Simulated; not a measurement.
# SnPt: other elements on the same sites, part 2 of 3

Aim: put other elements on the sites of SnPt (Sn → Cd; Pt → Ni, Sn → Ge), relax each crystal within the symmetry of the start, and see how size, gap and stability follow.

DFT PBEsol, scalar-relativistic, plane waves, PAW.

## 6. Quick check of gap, pressure and forces (NiGe)

File input.yaml:

```yaml
crystal:
  lattice:
    - [3.80627612, 0.0, 0.0]
    - [-1.90313806, 3.2963318138, 0.0]
    - [0.0, 0.0, 5.0200361707]
  atoms:
    - { symbol: Ge, position: [0.3333333333, 0.6666666667, 0.25] }
    - { symbol: Ge, position: [0.6666666667, 0.3333333333, 0.75] }
    - { symbol: Ni, position: [0.0, 0.0, 0.0], spin: 2.0 }
    - { symbol: Ni, position: [0.0, 0.0, 0.5], spin: 2.0 }
basis:
  ecutwfc: 420
kpoints:
  mp_grid: { grid: [6, 6, 4] }
hamiltonian:
  xc: pbesol
scf:
  occupations: { method: gaussian, width: 0.1 }
  lower_state_search: "off"
output:
  forces: true
  stress: true
  eigenvalues: true
  populations: true
magnetization:
  spin_polarized: true
```

On the command line:

```
$ dft run input.yaml --threads 1 --pin off --max-ram 2560MiB --backend cpu --events-out ev --progress --plain --runs-dir out
```

The log of the run, shortened:

```text
[...]
SCF converged after 14 iterations
Magnetization: -0.0000 μB (32.0000 up, 32.0000 down)
Absolute magnetization: 0.0000 μB (∫|ρ↑−ρ↓|, with the PAW one-centre terms)
Spin contamination: 0.0000 ħ² per cell (⟨S²⟩ above its minimum at these occupations)
[...]
      -16.802239       0.000000       0.000000
       -0.000000     -16.802239       0.000000
        0.000000       0.000000     -14.876569
  P = ⅓ Tr σ = -16.1603 GPa (-161.603 kbar)
--- Band table (eV; the first three rows and the last of 42) ---
[...]
--- Löwdin populations: 4 sites ---
  site symbol       q [e]    m [muB]
     0     Ge     14.3373    -0.0000
     1     Ge     14.3373    -0.0000
     2     Ni     17.5012    -0.0000
     3     Ni     17.5012    -0.0000
  spilling = 0.005045 (of n_electrons = 64.000000)
```

Run time: 9.4 s. Hardware: 1 thread of Oxide Virtual Turin-like (Zen 5), shared host; peak memory 0.45 GiB.

Site by site:

```
atom  Löwdin electrons
 Ge1             14.34
 Ge2             14.34
 Ni3             17.50
 Ni4             17.50
```

The Löwdin counts miss 0.32 of the 64 electrons, which the atomic orbitals do not span, so they are no charges.

From the probe: pressure -16.2 GPa, largest force 0.00 eV/Å, gap on this mesh none (metal). Stress or forces are large, so a loose relaxation on a coarse mesh comes first.

## 7. Rough relaxation on the coarse mesh (NiGe)

File input.yaml:

```yaml
crystal:
  lattice:
    - [3.80627612, 0.0, 0.0]
    - [-1.90313806, 3.2963318138, 0.0]
    - [0.0, 0.0, 5.0200361707]
  atoms:
    - { symbol: Ge, position: [0.3333333333, 0.6666666667, 0.25] }
    - { symbol: Ge, position: [0.6666666667, 0.3333333333, 0.75] }
    - { symbol: Ni, position: [0.0, 0.0, 0.0] }
    - { symbol: Ni, position: [0.0, 0.0, 0.5] }
basis:
  ecutwfc: 420
kpoints:
  mp_grid: { grid: [6, 6, 4] }
hamiltonian:
  xc: pbesol
scf:
  occupations: { method: gaussian, width: 0.1 }
output:
  forces: true
  stress: true
  eigenvalues: true
relax:
  adjacent_minimum: "off"
  f_tol: 0.05
  max_steps: 60
  cell: { stress_tol: 0.5 }
```

On the command line:

```
$ dft run input.yaml --threads 1 --pin off --max-ram 2560MiB --backend cpu --events-out ev --progress --plain --runs-dir out
```

The log of the run:

```text
Warning: RAYON_NUM_THREADS=1 ignored (pool sized by the plan → 1); use --threads N
Engine: dft, x86_64-unknown-linux-gnu
Pseudopotentials: kind: paw
Pseudopotential: Ge, paw, valence charge 14, recommended cutoff 420 eV (normal), Ge.paw
Pseudopotential: Ni, paw, valence charge 18, recommended cutoff 420 eV (normal), Ni.paw
Functional definition: PBEsol
  exchange = pbesol_x
  correlation = pbesol_c
Crystal: 4 atoms, lattice volume = 62.985 Å³
Basis set: ecut = 420 eV, 1241 PW (Γ), exchange–correlation on 54×54×72 points (8 copies of the dense FFT grid, shifted against one another)
Bands: 39, of which v1, the nominal top of the filled ones, is band 32 counted from 1 (31 counted from 0)
Symmetry: 24 space group operations
Space group: P63/mmc (ITA 194), of the structure as read, at distance tolerance 4.0e-5 Å
k-points: 21 of 144
Non-local potential: Ge, projectors of the file, l = 0: 2, l = 1: 2, l = 2: 3, l = 3: 1
Non-local potential: Ni, projectors of the file, l = 0: 3, l = 1: 2, l = 2: 3, l = 3: 1
PAW form: soft (Blöchl's): semilocal exchange-correlation on the pseudo side does not see the compensation charge
PAW frozen core: Ge, regenerated for the run's functional, and the local potential with it (the file was generated under x = pbe(κ = 0.804, μ = 0.2195149727645171), c = pbe(β = 0.06672455060314922))
PAW frozen core: Ni, regenerated for the run's functional, and the local potential with it (the file was generated under x = pbe(κ = 0.804, μ = 0.2195149727645171), c = pbe(β = 0.06672455060314922))
PAW one-centre angular grid: Ge, 590 points (default); XC on 64 Gauss nodes
PAW one-centre angular grid: Ni, 590 points (default); XC on 64 Gauss nodes
Initial density: superposition of atomic densities (neutral atoms: chi_scale 0, normalization atom), corrected by the library's trained network
Initial wavefunctions: pseudopotential atomic-orbital guess
Functional: x = pbesol(κ = 0.804, μ = 0.12345679012345678), c = pbesol(β = 0.046)
SCF iter   1: F=—  HF=-20117.791385 eV  |F-HF|=—  |Δ(HF+E_count)|=         —  Δρ=2.35e-2  dr2=2.38e-1  ethr=1.77e-3  ⟨swp⟩=5.5  Hψ=2695  notcnv=0  defer=5
preconditioner: auto → LDOS  [insulator: Δε(μ)=0.104 eV  Ē_g=16.346 eV  σ=0.100 eV  W_gap=0.52  n_scr=22 (ndim 8)  ℏωp=32.4 eV  f_vac=0.013  D(μ)=3.01/eV (n_scr^D=22)  ε∞_Penn≈4.9  β→1.0]
SCF iter   2: F=—  HF=-20117.804959 eV  |F-HF|=—  |Δ(HF+E_count)|=   1.36e-2  Δρ=2.66e-2  dr2=2.39e-1  ethr=3.72e-4  ⟨swp⟩=2.7  Hψ=1744  notcnv=0  defer=38
SCF iter   3: F=—  HF=-20117.767840 eV  |F-HF|=—  |Δ(HF+E_count)|=   3.71e-2  Δρ=5.71e-3  dr2=9.60e-3  ethr=3.72e-4  ⟨swp⟩=2.0  Hψ=1040  notcnv=0  defer=38
SCF iter   4: F=—  HF=-20117.765674 eV  |F-HF|=—  |Δ(HF+E_count)|=   2.17e-3  Δρ=4.08e-4  dr2=3.18e-5  ethr=1.50e-5  ⟨swp⟩=3.0  Hψ=1487  notcnv=0  defer=38
SCF iter   5: F=—  HF=-20117.765675 eV  |F-HF|=—  |Δ(HF+E_count)|=   1.28e-6  Δρ=1.29e-4  dr2=6.33e-6  ethr=4.96e-8  ⟨swp⟩=2.0  Hψ=1273  notcnv=0  defer=38
SCF iter   6: F=—  HF=-20117.765668 eV  |F-HF|=—  |Δ(HF+E_count)|=   6.95e-6  Δρ=9.04e-5  dr2=2.49e-6  ethr=9.88e-9  ⟨swp⟩=2.0  Hψ=1264  notcnv=0  defer=38
SCF iter   7: F=—  HF=-20117.765667 eV  |F-HF|=—  |Δ(HF+E_count)|=   7.58e-7  Δρ=3.08e-5  dr2=3.21e-7  ethr=3.89e-9  ⟨swp⟩=2.0  Hψ=1015  notcnv=0  defer=38
SCF iter   8: F=-20117.765667 eV  HF=-20117.765667 eV  |F-HF|=1.07e-8  |Δ(HF+E_count)|=   9.61e-8  Δρ=5.08e-6  dr2=8.90e-9  ethr=1.56e-10  ⟨swp⟩=8.2  Hψ=3420  notcnv=0
SCF 1 converged in 8 iterations: F = -20117.765667 eV  dr2 = 8.90e-9
relax step   1: F+E_penalty+E_count = -20117.76566702 eV  Δ(F+E_penalty+E_count) = +0.000e0 eV  max|allowed force component| = 7.575e-17 eV/Å  Δτ_max = 0.0000 Å  P = -16.160 GPa  Ω = 62.985 Å³  (8 SCF iters, dr2 threshold 1.00e-7 eV, accepted)
Crystal: 4 atoms, lattice volume = 56.131 Å³
Basis set: ecut = 420 eV, 1097 PW (Γ), exchange–correlation on 54×54×72 points (8 copies of the dense FFT grid, shifted against one another)
Initial density: handed on by an earlier stage of this run
Initial wavefunctions: those handed on with the density
iter 1 solved again at ethr=6.58e-5 eV; its pass at ethr=3.10e-3 eV (dr2=4.21e-2 eV) is discarded
SCF iter   1: F=—  HF=-20118.261256 eV  |F-HF|=—  |Δ(HF+E_count)|=         —  Δρ=6.67e-3  dr2=4.15e-2  ethr=6.58e-5  ⟨swp⟩=2.0  Hψ=4019  notcnv=0
preconditioner: auto → Resta (q_TF=auto, 2.789 Å⁻¹)  ε∞=5.1  [insulator: Δε(μ)=0.143 eV  Ē_g=16.980 eV  σ=0.100 eV  W_gap=0.57  n_scr=22 (ndim 8)  ℏωp=34.3 eV  f_vac=0.000  D(μ)=1.83/eV (n_scr^D=20)  ε∞_Penn≈5.1]
SCF iter   2: F=—  HF=-20118.255323 eV  |F-HF|=—  |Δ(HF+E_count)|=   5.93e-3  Δρ=4.23e-3  dr2=1.69e-2  ethr=6.49e-5  ⟨swp⟩=1.0  Hψ=819  notcnv=0
SCF iter   3: F=—  HF=-20118.251701 eV  |F-HF|=—  |Δ(HF+E_count)|=   3.62e-3  Δρ=7.76e-4  dr2=2.37e-4  ethr=2.64e-5  ⟨swp⟩=2.3  Hψ=1094  notcnv=0
SCF iter   4: F=—  HF=-20118.251522 eV  |F-HF|=—  |Δ(HF+E_count)|=   1.80e-4  Δρ=3.23e-4  dr2=5.30e-5  ethr=3.70e-7  ⟨swp⟩=2.0  Hψ=1366  notcnv=0
SCF iter   5: F=—  HF=-20118.251535 eV  |F-HF|=—  |Δ(HF+E_count)|=   1.32e-5  Δρ=6.76e-5  dr2=3.14e-6  ethr=8.28e-8  ⟨swp⟩=2.6  Hψ=1244  notcnv=0
SCF iter   6: F=—  HF=-20118.251535 eV  |F-HF|=—  |Δ(HF+E_count)|=   6.13e-7  Δρ=5.28e-5  dr2=1.05e-6  ethr=6.25e-10  ⟨swp⟩=5.5  Hψ=3596  notcnv=0
SCF iter   7: F=-20118.251535 eV  HF=-20118.251535 eV  |F-HF|=4.95e-8  |Δ(HF+E_count)|=   9.86e-8  Δρ=1.43e-5  dr2=5.66e-8  ethr=6.25e-10  ⟨swp⟩=5.0  Hψ=3500  notcnv=0
SCF 2 converged in 7 iterations: F = -20118.251535 eV  dr2 = 5.66e-8
relax step   2: F+E_penalty+E_count = -20118.25153520 eV  Δ(F+E_penalty+E_count) = -4.859e-1 eV  max|allowed force component| = 7.286e-17 eV/Å  Δτ_max = 0.0000 Å  P = -4.625 GPa  Ω = 56.131 Å³  energy of the carried Pulay correction = +1.565e-3 eV  (7 SCF iters, dr2 threshold 4.00e-7 eV, accepted)
Crystal: 4 atoms, lattice volume = 53.723 Å³
Basis set: ecut = 420 eV, 1019 PW (Γ), exchange–correlation on 54×54×72 points (8 copies of the dense FFT grid, shifted against one another)
iter 1 solved again at ethr=8.71e-6 eV; its pass at ethr=3.10e-3 eV (dr2=5.57e-3 eV) is discarded
SCF iter   1: F=—  HF=-20118.277586 eV  |F-HF|=—  |Δ(HF+E_count)|=         —  Δρ=2.72e-3  dr2=5.48e-3  ethr=8.71e-6  ⟨swp⟩=2.0  Hψ=4324  notcnv=0
preconditioner: auto → Resta (q_TF=auto, 2.809 Å⁻¹)  ε∞=5.1  [insulator: Δε(μ)=0.115 eV  Ē_g=17.280 eV  σ=0.100 eV  W_gap=0.51  n_scr=22 (ndim 8)  ℏωp=35.1 eV  f_vac=0.000  D(μ)=1.49/eV (n_scr^D=8)  ε∞_Penn≈5.1]
SCF iter   2: F=—  HF=-20118.276875 eV  |F-HF|=—  |Δ(HF+E_count)|=   7.12e-4  Δρ=1.69e-3  dr2=2.25e-3  ethr=8.57e-6  ⟨swp⟩=1.0  Hψ=819  notcnv=0
preconditioner: auto → Kerker (q_TF=auto, 2.809 Å⁻¹)  [metal: Δε(μ)=0.110 eV  Ē_g=17.290 eV  σ=0.100 eV  W_gap=0.49  n_scr=22 (ndim 8)  ℏωp=35.1 eV  f_vac=0.000  D(μ)=1.51/eV (n_scr^D=8)]
SCF iter   3: F=—  HF=-20118.276404 eV  |F-HF|=—  |Δ(HF+E_count)|=   4.71e-4  Δρ=2.99e-4  dr2=4.83e-5  ethr=3.52e-6  ⟨swp⟩=2.0  Hψ=1019  notcnv=0
SCF iter   4: F=—  HF=-20118.276402 eV  |F-HF|=—  |Δ(HF+E_count)|=   2.05e-6  Δρ=1.34e-4  dr2=1.05e-5  ethr=7.55e-8  ⟨swp⟩=2.0  Hψ=1279  notcnv=0
SCF iter   5: F=—  HF=-20118.276401 eV  |F-HF|=—  |Δ(HF+E_count)|=   3.85e-7  Δρ=6.22e-5  dr2=1.95e-6  ethr=1.64e-8  ⟨swp⟩=2.0  Hψ=1191  notcnv=0
SCF iter   6: F=—  HF=-20118.276401 eV  |F-HF|=—  |Δ(HF+E_count)|=   9.82e-9  Δρ=3.91e-5  dr2=5.21e-7  ethr=6.25e-10  ⟨swp⟩=6.1  Hψ=3935  notcnv=0
SCF iter   7: F=-20118.276401 eV  HF=-20118.276401 eV  |F-HF|=4.99e-9  |Δ(HF+E_count)|=   1.75e-7  Δρ=4.53e-6  dr2=9.41e-9  ethr=6.25e-10  ⟨swp⟩=5.0  Hψ=3481  notcnv=0
SCF 3 converged in 7 iterations: F = -20118.276401 eV  dr2 = 9.41e-9
relax step   3: F+E_penalty+E_count = -20118.27640114 eV  Δ(F+E_penalty+E_count) = -2.487e-2 eV  max|allowed force component| = 1.376e-16 eV/Å  Δτ_max = 0.0000 Å  P = +1.935 GPa  Ω = 53.723 Å³  energy of the carried Pulay correction = +2.154e-3 eV  (7 SCF iters, dr2 threshold 4.00e-7 eV, accepted)
Crystal: 4 atoms, lattice volume = 54.363 Å³
Basis set: ecut = 420 eV, 1055 PW (Γ), exchange–correlation on 54×54×72 points (8 copies of the dense FFT grid, shifted against one another)
iter 1 solved again at ethr=7.28e-7 eV; its pass at ethr=3.10e-3 eV (dr2=4.66e-4 eV) is discarded
SCF iter   1: F=—  HF=-20118.280167 eV  |F-HF|=—  |Δ(HF+E_count)|=         —  Δρ=6.99e-4  dr2=4.34e-4  ethr=7.28e-7  ⟨swp⟩=2.0  Hψ=3922  notcnv=0
preconditioner: auto → Kerker (q_TF=auto, 2.804 Å⁻¹)  [metal: Δε(μ)=0.095 eV  Ē_g=17.230 eV  σ=0.100 eV  W_gap=0.42  n_scr=22 (ndim 8)  ℏωp=34.9 eV  f_vac=0.003  D(μ)=1.59/eV (n_scr^D=8)]
SCF iter   2: F=—  HF=-20118.280118 eV  |F-HF|=—  |Δ(HF+E_count)|=   4.82e-5  Δρ=4.89e-4  dr2=2.23e-4  ethr=6.78e-7  ⟨swp⟩=1.0  Hψ=819  notcnv=0
SCF iter   3: F=—  HF=-20118.280064 eV  |F-HF|=—  |Δ(HF+E_count)|=   5.42e-5  Δρ=1.05e-4  dr2=6.72e-6  ethr=3.49e-7  ⟨swp⟩=2.0  Hψ=1008  notcnv=0
SCF iter   4: F=—  HF=-20118.280063 eV  |F-HF|=—  |Δ(HF+E_count)|=   1.28e-6  Δρ=4.18e-5  dr2=1.04e-6  ethr=1.05e-8  ⟨swp⟩=2.0  Hψ=1307  notcnv=0
iter 5 did not close the SCF: its close was put off for the readings that it lacked (scf_convergence_deferred on its scf_iter line)
SCF iter   5: F=-20118.280063 eV  HF=-20118.280063 eV  |F-HF|=4.28e-8  |Δ(HF+E_count)|=   7.12e-8  Δρ=2.05e-5  dr2=2.36e-7  ethr=1.62e-9  ⟨swp⟩=2.0  Hψ=1321  notcnv=0
SCF iter   6: F=-20118.280063 eV  HF=-20118.280063 eV  |F-HF|=2.20e-8  |Δ(HF+E_count)|=   5.24e-9  Δρ=9.91e-6  dr2=3.50e-8  ethr=3.69e-10  ⟨swp⟩=3.1  Hψ=3075  notcnv=0
SCF 4 converged in 6 iterations: F = -20118.280063 eV  dr2 = 3.50e-8
relax step   4: F+E_penalty+E_count = -20118.28006286 eV  Δ(F+E_penalty+E_count) = -3.662e-3 eV  max|allowed force component| = 1.457e-16 eV/Å  Δτ_max = 0.0000 Å  P = +0.001 GPa  Ω = 54.363 Å³  energy of the carried Pulay correction = +1.993e-3 eV  (6 SCF iters, dr2 threshold 4.00e-7 eV, accepted)
Basis set: ecut = 420 eV, 1055 PW (Γ), exchange–correlation on 48×48×72 points (8 copies of the dense FFT grid, shifted against one another)
Initial wavefunctions: pseudopotential atomic-orbital guess (no wavefunctions were taken with the density)
iter 1 solved again at ethr=5.42e-8 eV; its pass at ethr=3.10e-3 eV (dr2=3.47e-5 eV) is discarded
SCF iter   1: F=—  HF=-20118.277264 eV  |F-HF|=—  |Δ(HF+E_count)|=         —  Δρ=1.68e-4  dr2=2.89e-6  ethr=5.42e-8  ⟨swp⟩=3.0  Hψ=5067  notcnv=0
preconditioner: auto → Kerker (q_TF=auto, 2.804 Å⁻¹)  [metal: Δε(μ)=0.097 eV  Ē_g=17.225 eV  σ=0.100 eV  W_gap=0.44  n_scr=22 (ndim 8)  ℏωp=34.9 eV  f_vac=0.002  D(μ)=1.57/eV (n_scr^D=8)]
SCF iter   2: F=—  HF=-20118.277218 eV  |F-HF|=—  |Δ(HF+E_count)|=   4.59e-5  Δρ=1.81e-4  dr2=9.69e-6  ethr=4.51e-9  ⟨swp⟩=2.0  Hψ=1489  notcnv=0
SCF iter   3: F=—  HF=-20118.277217 eV  |F-HF|=—  |Δ(HF+E_count)|=   1.52e-6  Δρ=5.11e-5  dr2=8.71e-7  ethr=4.51e-9  ⟨swp⟩=2.0  Hψ=1262  notcnv=0
SCF iter   4: F=—  HF=-20118.277216 eV  |F-HF|=—  |Δ(HF+E_count)|=   3.49e-7  Δρ=2.10e-5  dr2=1.52e-7  ethr=1.36e-9  ⟨swp⟩=2.0  Hψ=1318  notcnv=0
SCF iter   5: F=—  HF=-20118.277216 eV  |F-HF|=—  |Δ(HF+E_count)|=   1.21e-8  Δρ=3.76e-6  dr2=8.51e-9  ethr=2.37e-10  ⟨swp⟩=2.2  Hψ=1275  notcnv=0
SCF iter   6: F=-20118.277216 eV  HF=-20118.277216 eV  |F-HF|=2.20e-9  |Δ(HF+E_count)|=   6.10e-9  Δρ=1.79e-6  dr2=1.95e-9  ethr=6.25e-12  ⟨swp⟩=4.1  Hψ=2938  notcnv=0
SCF 5 converged in 6 iterations: F = -20118.277216 eV  dr2 = 1.95e-9
relax step   5: F+E_penalty+E_count = -20118.27721646 eV  Δ(F+E_penalty+E_count) = +2.846e-3 eV  max|allowed force component| = 1.365e-16 eV/Å  Δτ_max = 0.0000 Å  P = +0.027 GPa  Ω = 54.363 Å³  stress off target by 2.89e-2 GPa  SCF on the basis re-selected at this cell (its energy is not comparable with the rows above)  (6 SCF iters)
basis re-selected at this cell: Δ(F+E_penalty+E_count) = +2.846e-3 eV, ΔP = +0.026 GPa vs the last step (what re-selecting the basis moved, of the pressure what is left beyond the Pulay correction that the steps carried, after the strain that the cell walked since its last selection, with what the two solves' SCF thresholds leave and, on support functions, any second-order correction that the steps lacked; it is no measure of the basis error at this ecutwfc). The dense FFT grid was sized anew with the basis: this SCF ran on 24×24×36 points, the steps before it on 27×27×36, so part of this shift can come from that change (see relax.cell in the input reference). This SCF's stress stands 2.89e-2 GPa from its target on what of the cell is left free (relax.cell.stress_tol is 5.00e-1 GPa) and its largest allowed force component is 1.36e-16 eV/Å (relax.f_tol is 5.00e-2 eV/Å): within both
SCF converged after 6 iterations
Free energy (F): -20118.277216 eV
Harris-Foulkes:  -20118.277216 eV  (|F-HF|=2.20e-9)
Internal energy: -20118.269342 eV  (E = F + TS)
E sigma→0 (E₀):  -20118.273279 eV
Entropy (-TS):   -0.007875 eV (-1.969 meV/atom)
Fermi energy:    14.919427 eV
--- Per-component energies (eV) ---
  E_band       = -813.785070
  E_kinetic    = 796.191149
  E_local      = -11979.228593  (includes V_loc(G=0)·N_el)
  E_nonlocal   = 2115.145560
  E_hartree    = 5142.636712
  E_xc         = -321.880387
  E_vxc        = -352.150937  (∫ρ·V_xc dr)
  E_paw        = -7151.162416  (= ΣΔE_a)
  E_vpaw       = -1679.017576  (= ΣTr[D̂ρ^β])
  E_aug_tail   = 0.001543  (compensation charges beyond the density's cutoff)
  E_ewald      = -8722.203359
  E_core_change = 2.230450  (= ΣΔE_core)
  E_smearing   = -0.007875  (= −TS)
  E_closure    = 0.000000  (closes the sum)
  Σ components = -20118.277216   (vs F -20118.277216, Δ=0.00e0)
--- Forces (eV/Å), atoms counted from 1 ---
  atom   1  Ge    -0.00000000    -0.00000000     0.00000000
  atom   2  Ge    -0.00000000     0.00000000     0.00000000
  atom   3  Ni    -0.00000000    -0.00000000     0.00000000
  atom   4  Ni    -0.00000000     0.00000000     0.00000000
  max |Σ_I F_I| component: 3.70e-17 eV/Å
--- Stress (GPa, compression-positive) ---
        0.028890       0.000000       0.000000
       -0.000000       0.028890       0.000000
        0.000000       0.000000       0.022311
  P = ⅓ Tr σ = 0.0267 GPa (0.267 kbar)
--- Band table (eV; the first three rows and the last of 21) ---
  k-point 0: bands = ["-88.2906", "-88.2755", "-48.9664", "-48.8209", "-48.8209", "-48.8185", "-48.8063", "-48.8063", "-9.5554", "-9.5554", "-9.5320", "-9.5178", "-9.5096", "-9.5096", "-9.5077", "-9.5077", "-9.5030", "-9.5030", "2.2618", "7.4407", "8.9683", "11.0405", "11.0405", "11.3437", "12.1763", "12.1763", "12.7013", "12.7013", "13.5548", "13.5548", "15.2595", "17.4157", "17.4157", "19.4900", "19.4900", "20.0659", "21.0237", "23.5276", "23.5276"]
  k-point 1: bands = ["-88.2884", "-88.2777", "-48.9448", "-48.8402", "-48.8188", "-48.8188", "-48.8085", "-48.8085", "-9.5507", "-9.5507", "-9.5296", "-9.5212", "-9.5212", "-9.5195", "-9.5051", "-9.5051", "-9.4989", "-9.4989", "2.6511", "5.6307", "10.8835", "11.2481", "11.2481", "11.5666", "12.3235", "12.3235", "12.4345", "12.4345", "13.2263", "13.2263", "15.2896", "18.0204", "18.0204", "19.4494", "19.4494", "19.4500", "20.6388", "23.0223", "23.0223"]
  k-point 2: bands = ["-88.2830", "-88.2830", "-48.8927", "-48.8927", "-48.8136", "-48.8136", "-48.8136", "-48.8136", "-9.5378", "-9.5378", "-9.5378", "-9.5378", "-9.5241", "-9.5241", "-9.5002", "-9.5002", "-9.5002", "-9.5002", "3.8001", "3.8001", "11.8023", "11.8023", "11.8023", "11.8023", "11.9013", "11.9013", "12.7126", "12.7126", "12.7126", "12.7126", "16.7405", "16.7405", "19.0336", "19.0336", "19.0336", "19.0336", "22.2374", "22.2374", "22.9070"]
  k-point 20: bands = ["-88.2829", "-88.2829", "-48.8925", "-48.8925", "-48.8151", "-48.8151", "-48.8150", "-48.8150", "-9.5468", "-9.5468", "-9.5344", "-9.5344", "-9.4992", "-9.4992", "-9.4986", "-9.4986", "-9.4976", "-9.4976", "6.4681", "6.4681", "9.7807", "9.7807", "10.4502", "10.4502", "12.0657", "12.0657", "12.7791", "12.7791", "12.8413", "12.8413", "13.7939", "13.7939", "14.0214", "14.0214", "21.0384", "21.0384", "24.2061", "24.2061", "25.2661"]
--- Relaxed structure (4 steps of the walk, 4 accepted, 1 SCFs on fresh bases) ---
  F+E_penalty+E_count = -20118.27721646 eV   max|allowed force component| = 1.365e-16 eV/Å   (the final SCF, on the basis selected at the relaxed cell)
  cell:  # Å, volume = 54.3629 Å³
    - [3.5858746370175583, 0.0, 0.0]
    - [-1.7929373185087791, 3.1054585304435083, 0.0]
    - [0.0, 0.0, 4.881820441791569]
  atoms:
    - { symbol: Ge, position: [0.33333333333333337, 0.6666666666666669, 0.24999999999999997] }
    - { symbol: Ge, position: [0.6666666666666667, 0.33333333333333337, 0.75] }
    - { symbol: Ni, position: [-2.1310304469983346e-35, -1.7649659386133096e-34, 0.0] }
    - { symbol: Ni, position: [-6.026127690834602e-35, -2.543985387380563e-34, 0.49999999999999994] }
```

Wall time 13 s (1 thread of Oxide Virtual Turin-like (Zen 5), shared host); peak memory 0.41 GiB.

Relaxation path:

| step | energy from step 1 (eV/cell) | largest force component (eV/Å) | pressure (GPa) | volume (Å³) |
| --- | --- | --- | --- | --- |
| 1 | 0.0000 | 0.0000 | -16.16 | 62.99 |
| 2 | -0.4859 | 0.0000 | -4.62 | 56.13 |
| 3 | -0.5107 | 0.0000 | 1.93 | 53.72 |
| 4 | -0.5144 | 0.0000 | 0.00 | 54.36 |
| 5 | -0.5115 | 0.0000 | 0.03 | 54.36 |

Step 1 is the start. Step 5 repeats the geometry before it on a plane-wave basis chosen anew for that cell, so its energy need not be comparable with the rows above.

|  | before | after | change |
| --- | --- | --- | --- |
| a (Å) | 3.806 | 3.586 | -5.8 % |
| b (Å) | 3.806 | 3.586 | -5.8 % |
| c (Å) | 5.020 | 4.882 | -2.8 % |
| volume (Å³/atom) | 15.75 | 13.59 | -13.7 % |
| shortest distance (Å) | 2.510 | 2.403 | -4.3 % |
| space group (0.01 Å) | P6_3/mmc | P6_3/mmc | same |

The run keeps the 24 symmetry operations of the start, so it could not have lowered the symmetry.

(Part 2 of 3 ends here.)
